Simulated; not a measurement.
**CH₆B₂O: a spread of methods and bases**

Aim: run CH₆B₂O under a spread of inputs, and see what each costs and gives.

Method: the settings change from run to run; program: unnamed code, Gaussian basis.

## 1. The molecule

An earlier PBE0-D4 in a triple-zeta def2 set relaxation fixed the geometry.

10 atoms, charge 0, spin multiplicity 1.

Atoms are counted from 1 here; the program's logs count them from 0.

Bond lengths: B1–C2 1.544 Å, B1–H5 1.198 Å, B1–H6 1.197 Å, C2–B3 1.579 Å, C2–H7 1.093 Å, C2–H8 1.099 Å, B3–O4 1.352 Å, B3–H9 1.197 Å, O4–H10 0.962 Å. Angles: C2–B1–H5 121.2°, C2–B1–H6 120.3°, H5–B1–H6 118.4°, B1–C2–B3 107.4°, B1–C2–H7 114.2°, B1–C2–H8 108.8°, B3–C2–H7 111.8°, B3–C2–H8 103.3°, H7–C2–H8 110.7°, C2–B3–O4 122.9°, C2–B3–H9 121.4°, O4–B3–H9 115.7°, B3–O4–H10 113.6°.

## 2. wB97X-V/STO-3G

Options: multiplicity 3, atoms shaken by 0.08 Å.

Contents of in.yaml:

```yaml
crystal:
  periodic: [false, false, false]
  atoms:
    - {symbol: B, position_ang: [-1.153310, 0.834535, 0.035615]}
    - {symbol: C, position_ang: [-0.313598, -0.471166, -0.239835]}
    - {symbol: B, position_ang: [1.152827, -0.271637, 0.524689]}
    - {symbol: O, position_ang: [2.342118, 0.154452, -0.153734]}
    - {symbol: H, position_ang: [-1.537814, 1.578314, -0.882183]}
    - {symbol: H, position_ang: [-1.849965, 0.729848, 0.902868]}
    - {symbol: H, position_ang: [-0.384592, -0.734896, -1.181581]}
    - {symbol: H, position_ang: [-0.725629, -1.365198, 0.223904]}
    - {symbol: H, position_ang: [0.907210, -0.231381, 1.776694]}
    - {symbol: H, position_ang: [2.094808, 0.223341, -1.038415]}
basis:
  gaussian: {orbitals: STO-3G}
magnetization: {spin_polarized: true, initial_magnetization: 2}
hamiltonian: {xc: {name: wB97X-V}}
output: {forces: true}
```

Started as:

```
$ dft run in.yaml --threads 2 --pin off --events-out ev --progress --plain --max-ram 4352MiB
```

The program printed, cut to the lines that bear on the results:

```text
Functional definition: wB97X-V
  name "wB97X-V"
  cite "Mardirossian & Head-Gordon, Phys. Chem. Chem. Phys. 16, 9904 (2014) doi:10.1039/C3CP54374A"
  cite "Becke, J. Chem. Phys. 107, 8554 (1997) doi:10.1063/1.475007"
  cite "Vydrov & Van Voorhis, J. Chem. Phys. 133, 244103 (2010) doi:10.1063/1.3521275"
[...]
      + integral(e_c_pw_opposite_spin*poly(b97_u_opposite, cos0, cos1)) + vv10(b, c)
353 factors; integrals over basis functions are off by at most 1.0e-4 eV
142 factors; integrals over basis functions are off by at most 1.9e-6 eV
[...]
mean field -4468.31178493 eV, -164.2074293658 hartree, gradient 9.0e-6 eV, S^2 2.005869; 4 other end points of the search recorded, 0 dependent functions left out
[...]
reference -4468.31178389 eV, -164.2074293276 hartree; 16, 14 occupied and 10, 12 virtual orbitals, 353 factors
Total energy: -4468.31178389 eV, -164.2074293276 hartree
Atom 0 at    -1.153310     0.834535     0.035615 Å, force     0.926943     5.307578    -3.345658 eV/Å
Atom 1 at    -0.313598    -0.471166    -0.239835 Å, force     1.242406    -2.051280     5.929275 eV/Å
Atom 2 at     1.152827    -0.271637     0.524689 Å, force    -0.080175     3.015828     1.456929 eV/Å
Atom 3 at     2.342118     0.154452    -0.153734 Å, force    -1.567931    -1.889085     7.879238 eV/Å
Atom 4 at    -1.537814     1.578314    -0.882183 Å, force     1.102657    -1.412904     1.291688 eV/Å
Atom 5 at    -1.849965     0.729848     0.902868 Å, force    -1.248255    -1.535709     2.195103 eV/Å
Atom 6 at    -0.384592    -0.734896    -1.181581 Å, force    -0.337625    -1.014260    -7.261115 eV/Å
Atom 7 at    -0.725629    -1.365198     0.223904 Å, force    -0.108198    -0.711393     0.887859 eV/Å
Atom 8 at     0.907210    -0.231381     1.776694 Å, force     1.452527    -0.373612    -2.453888 eV/Å
Atom 9 at     2.094808     0.223341    -1.038415 Å, force    -1.382350     0.664838    -6.579432 eV/Å
Dipole moment:     0.365410    -0.458861    -0.294364 e Å
```

Wall time 6.5 s (2 threads of Arm Neoverse V2, shared host).

Largest force 8.253 eV/Å, dipole 3.15 D, ⟨S²⟩ 2.006.

## 3. PBE-QIDH/def2-TZVP

Set apart from the defaults: multiplicity 3, atoms shaken by 0.08 Å, the search for lower states set to off.

Contents of in.yaml:

```yaml
crystal:
  periodic: [false, false, false]
  atoms:
    - {symbol: B, position_ang: [-1.323248, 0.716639, 0.202712]}
    - {symbol: C, position_ang: [-0.281203, -0.544209, -0.155227]}
    - {symbol: B, position_ang: [0.847961, -0.131043, 0.475140]}
    - {symbol: O, position_ang: [2.068717, 0.050309, -0.034050]}
    - {symbol: H, position_ang: [-1.626384, 1.503599, -0.833643]}
    - {symbol: H, position_ang: [-1.800520, 0.828189, 1.148181]}
    - {symbol: H, position_ang: [-0.176858, -0.786706, -1.324229]}
    - {symbol: H, position_ang: [-0.760206, -1.435512, 0.379095]}
    - {symbol: H, position_ang: [0.982465, -0.189368, 1.900418]}
    - {symbol: H, position_ang: [1.966632, 0.180065, -1.132018]}
basis:
  gaussian: {orbitals: def2-TZVP}
magnetization: {spin_polarized: true, initial_magnetization: 2}
hamiltonian: {xc: {name: PBE-QIDH}}
scf: {lower_state_search: off}
output: {forces: true}
```

Same command.

The program printed, cut to the lines that bear on the results:

```text
Functional definition: PBE-QIDH
  name "PBE-QIDH"
  cite "Brémond, Sancho-García, Pérez-Jiménez & Adamo, J. Chem. Phys. 141, 031101 (2014) doi:10.1063/1.4890314"
  cite "Perdew, Burke & Ernzerhof, Phys. Rev. Lett. 77, 3865 (1996) doi:10.1103/PhysRevLett.77.3865"
[...]
1097 factors; integrals over basis functions are off by at most 1.2e-3 eV
[...]
mean field -4517.10622369 eV, -166.0005919162 hartree, gradient 6.2e-6 eV, S^2 2.018723; 0 other end points of the search recorded, 0 dependent functions left out
4 core orbitals not correlated: weight in the atoms' cores, before any rotation towards them, 1.000 or more for the frozen orbitals, at most 0.000 for the correlated occupied ones
reference -4517.10623812 eV, -166.0005924464 hartree; 12, 10 occupied and 144, 146 virtual orbitals, 1097 factors
second order -18.89929266 eV of doubles, -0.00000000 eV of singles
[...]
Atom 1 at    -0.281203    -0.544209    -0.155227 Å, force    -7.514550    -4.713353    -6.704226 eV/Å
Atom 2 at     0.847961    -0.131043     0.475140 Å, force     6.862703     3.030396     7.885750 eV/Å
Atom 3 at     2.068717     0.050309    -0.034050 Å, force    -0.073843     0.985153    -5.569161 eV/Å
Atom 4 at    -1.626384     1.503599    -0.833643 Å, force     0.831089    -1.386540     0.377426 eV/Å
Atom 5 at    -1.800520     0.828189     1.148181 Å, force    -1.844887     0.437527     3.528708 eV/Å
Atom 6 at    -0.176858    -0.786706    -1.324229 Å, force    -0.073729     0.322705     2.719544 eV/Å
Atom 7 at    -0.760206    -1.435512     0.379095 Å, force    -0.046605     1.224152    -1.015736 eV/Å
Atom 8 at     0.982465    -0.189368     1.900418 Å, force    -0.591823    -0.016806    -2.983819 eV/Å
Atom 9 at     1.966632     0.180065    -1.132018 Å, force     0.686831    -0.519193     4.572099 eV/Å
Dipole moment:    -0.022942    -0.216515    -0.631753 e Å
Checks for a lower state left out: starts, cluster_reference, orbital_swaps, neighbouring_geometries, increment
```

Wall time 18 s (2 threads of Arm Neoverse V2, shared host); peak memory 0.83 GiB.

Largest force 11.119 eV/Å, dipole 3.21 D, ⟨S²⟩ 2.019.

## 4. revPBE/cc-pVTZ-DK

This run has unrestricted orbitals, atoms shaken by 0.08 Å, a point charge of -1.00 e beside it, D3(BJ) with three-body dispersion.

Contents of in.yaml:

```yaml
crystal:
  periodic: [false, false, false]
  atoms:
    - {symbol: B, position_ang: [-1.321409, 0.553408, 0.086520]}
    - {symbol: C, position_ang: [-0.231785, -0.330328, -0.327650]}
    - {symbol: B, position_ang: [1.010587, -0.238131, 0.459853]}
    - {symbol: O, position_ang: [2.049404, 0.174508, 0.003177]}
    - {symbol: H, position_ang: [-1.491945, 1.583922, -0.883505]}
    - {symbol: H, position_ang: [-1.829688, 0.795362, 1.058570]}
    - {symbol: H, position_ang: [-0.201193, -0.915899, -1.315459]}
    - {symbol: H, position_ang: [-0.757529, -1.392017, 0.328503]}
    - {symbol: H, position_ang: [0.949232, -0.297704, 1.828573]}
    - {symbol: H, position_ang: [2.152711, 0.094163, -1.051993]}
basis:
  gaussian: {orbitals: cc-pVTZ-DK, point_charges: [{charge: -1.00, position_ang: [4.894, 0.988, -0.013]}]}
magnetization: {spin_polarized: true, initial_magnetization: 0}
hamiltonian: {xc: {name: revPBE}, dispersion: d3bjatm}
output: {forces: true}
```

The command is unchanged.

The program printed, cut to the lines that bear on the results:

```text
Functional definition: revPBE
  name "revPBE"
  cite "Zhang & Yang, Phys. Rev. Lett. 80, 890 (1998) doi:10.1103/PhysRevLett.80.890"
  cite "Perdew, Burke & Ernzerhof, Phys. Rev. Lett. 77, 3865 (1996) doi:10.1103/PhysRevLett.77.3865"
[...]
1118 factors; their error is unknown
[...]
mean field -4534.72853406 eV, -166.6481998773 hartree, gradient 4.7e-5 eV, S^2 0.000000; 0 other end points of the search recorded, 0 dependent functions left out
[...]
reference -4534.72858456 eV, -166.6482017333 hartree; 15, 15 occupied and 189, 189 virtual orbitals, 1118 factors
Total energy: -4535.15635780 eV, -166.6639221099 hartree
Relativity: scalar
Atom 0 at    -1.321409     0.553408     0.086520 Å, force    -0.113444     3.943165    -3.835658 eV/Å
Atom 1 at    -0.231785    -0.330328    -0.327650 Å, force    -3.564769    -7.007097    -0.682812 eV/Å
Atom 2 at     1.010587    -0.238131     0.459853 Å, force    -5.156564    -1.696488     7.212874 eV/Å
Atom 3 at     2.049404     0.174508     0.003177 Å, force     8.546231     1.948029    -6.480524 eV/Å
Atom 4 at    -1.491945     1.583922    -0.883505 Å, force    -0.375873    -1.621844     1.399072 eV/Å
Atom 5 at    -1.829688     0.795362     1.058570 Å, force    -0.825927    -0.068427     1.966506 eV/Å
Atom 6 at    -0.201193    -0.915899    -1.315459 Å, force     0.211671     1.764573     0.484282 eV/Å
Atom 7 at    -0.757529    -1.392017     0.328503 Å, force     1.202846     2.061123    -1.078011 eV/Å
Atom 8 at     0.949232    -0.297704     1.828573 Å, force     0.000380    -0.016182    -1.943367 eV/Å
Atom 9 at     2.152711     0.094163    -1.051993 Å, force     0.155152     0.746935     3.163271 eV/Å
Dipole moment:     0.499424    -0.263700    -0.446006 e Å
```

It took 3.7 s on 2 threads of Arm Neoverse V2, shared host.

Largest force 10.901 eV/Å, dipole 3.46 D, ⟨S²⟩ 0.000.

## 5. wB97X-V/cc-pVTZ

Options: a grid of angular degree 23.

Contents of in.yaml:

```yaml
crystal:
  periodic: [false, false, false]
  atoms:
    - {symbol: B, position_ang: [-1.348786, 0.618759, -0.011046]}
    - {symbol: C, position_ang: [-0.358055, -0.537147, -0.267143]}
    - {symbol: B, position_ang: [0.962137, -0.213914, 0.535955]}
    - {symbol: O, position_ang: [2.117123, 0.148811, -0.066390]}
    - {symbol: H, position_ang: [-1.577270, 1.438692, -0.854314]}
    - {symbol: H, position_ang: [-1.869894, 0.742002, 1.060042]}
    - {symbol: H, position_ang: [-0.153893, -0.725992, -1.324537]}
    - {symbol: H, position_ang: [-0.738011, -1.443894, 0.223771]}
    - {symbol: H, position_ang: [0.995101, -0.270186, 1.731675]}
    - {symbol: H, position_ang: [2.054550, 0.191669, -1.025014]}
basis:
  gaussian: {orbitals: cc-pVTZ, final_grid: {core_spheres: 8, valence_spheres: 7, degree: 23}}
hamiltonian: {xc: {name: wB97X-V}}
```

Same command.

The program printed, cut to the lines that bear on the results:

```text
Functional definition: wB97X-V
  name "wB97X-V"
  cite "Mardirossian & Head-Gordon, Phys. Chem. Chem. Phys. 16, 9904 (2014) doi:10.1039/C3CP54374A"
  cite "Becke, J. Chem. Phys. 107, 8554 (1997) doi:10.1063/1.475007"
  cite "Vydrov & Van Voorhis, J. Chem. Phys. 133, 244103 (2010) doi:10.1063/1.3521275"
[...]
      + integral(e_c_pw_opposite_spin*poly(b97_u_opposite, cos0, cos1)) + vv10(b, c)
1115 factors; their error is unknown
270 factors; integrals over basis functions are off by at most 1.5e-5 eV
[...]
mean field -4535.60878159 eV, -166.6805483773 hartree, gradient 1.7e-5 eV, S^2 0.000000; 0 other end points of the search recorded, 0 dependent functions left out
reference -4535.60877976 eV, -166.6805483102 hartree; 15, 15 occupied and 189, 189 virtual orbitals, 1115 factors
Total energy: -4535.60877976 eV, -166.6805483102 hartree
```

Wall time 3.4 s (2 threads of Arm Neoverse V2, shared host).

[end of part 1 of 2]
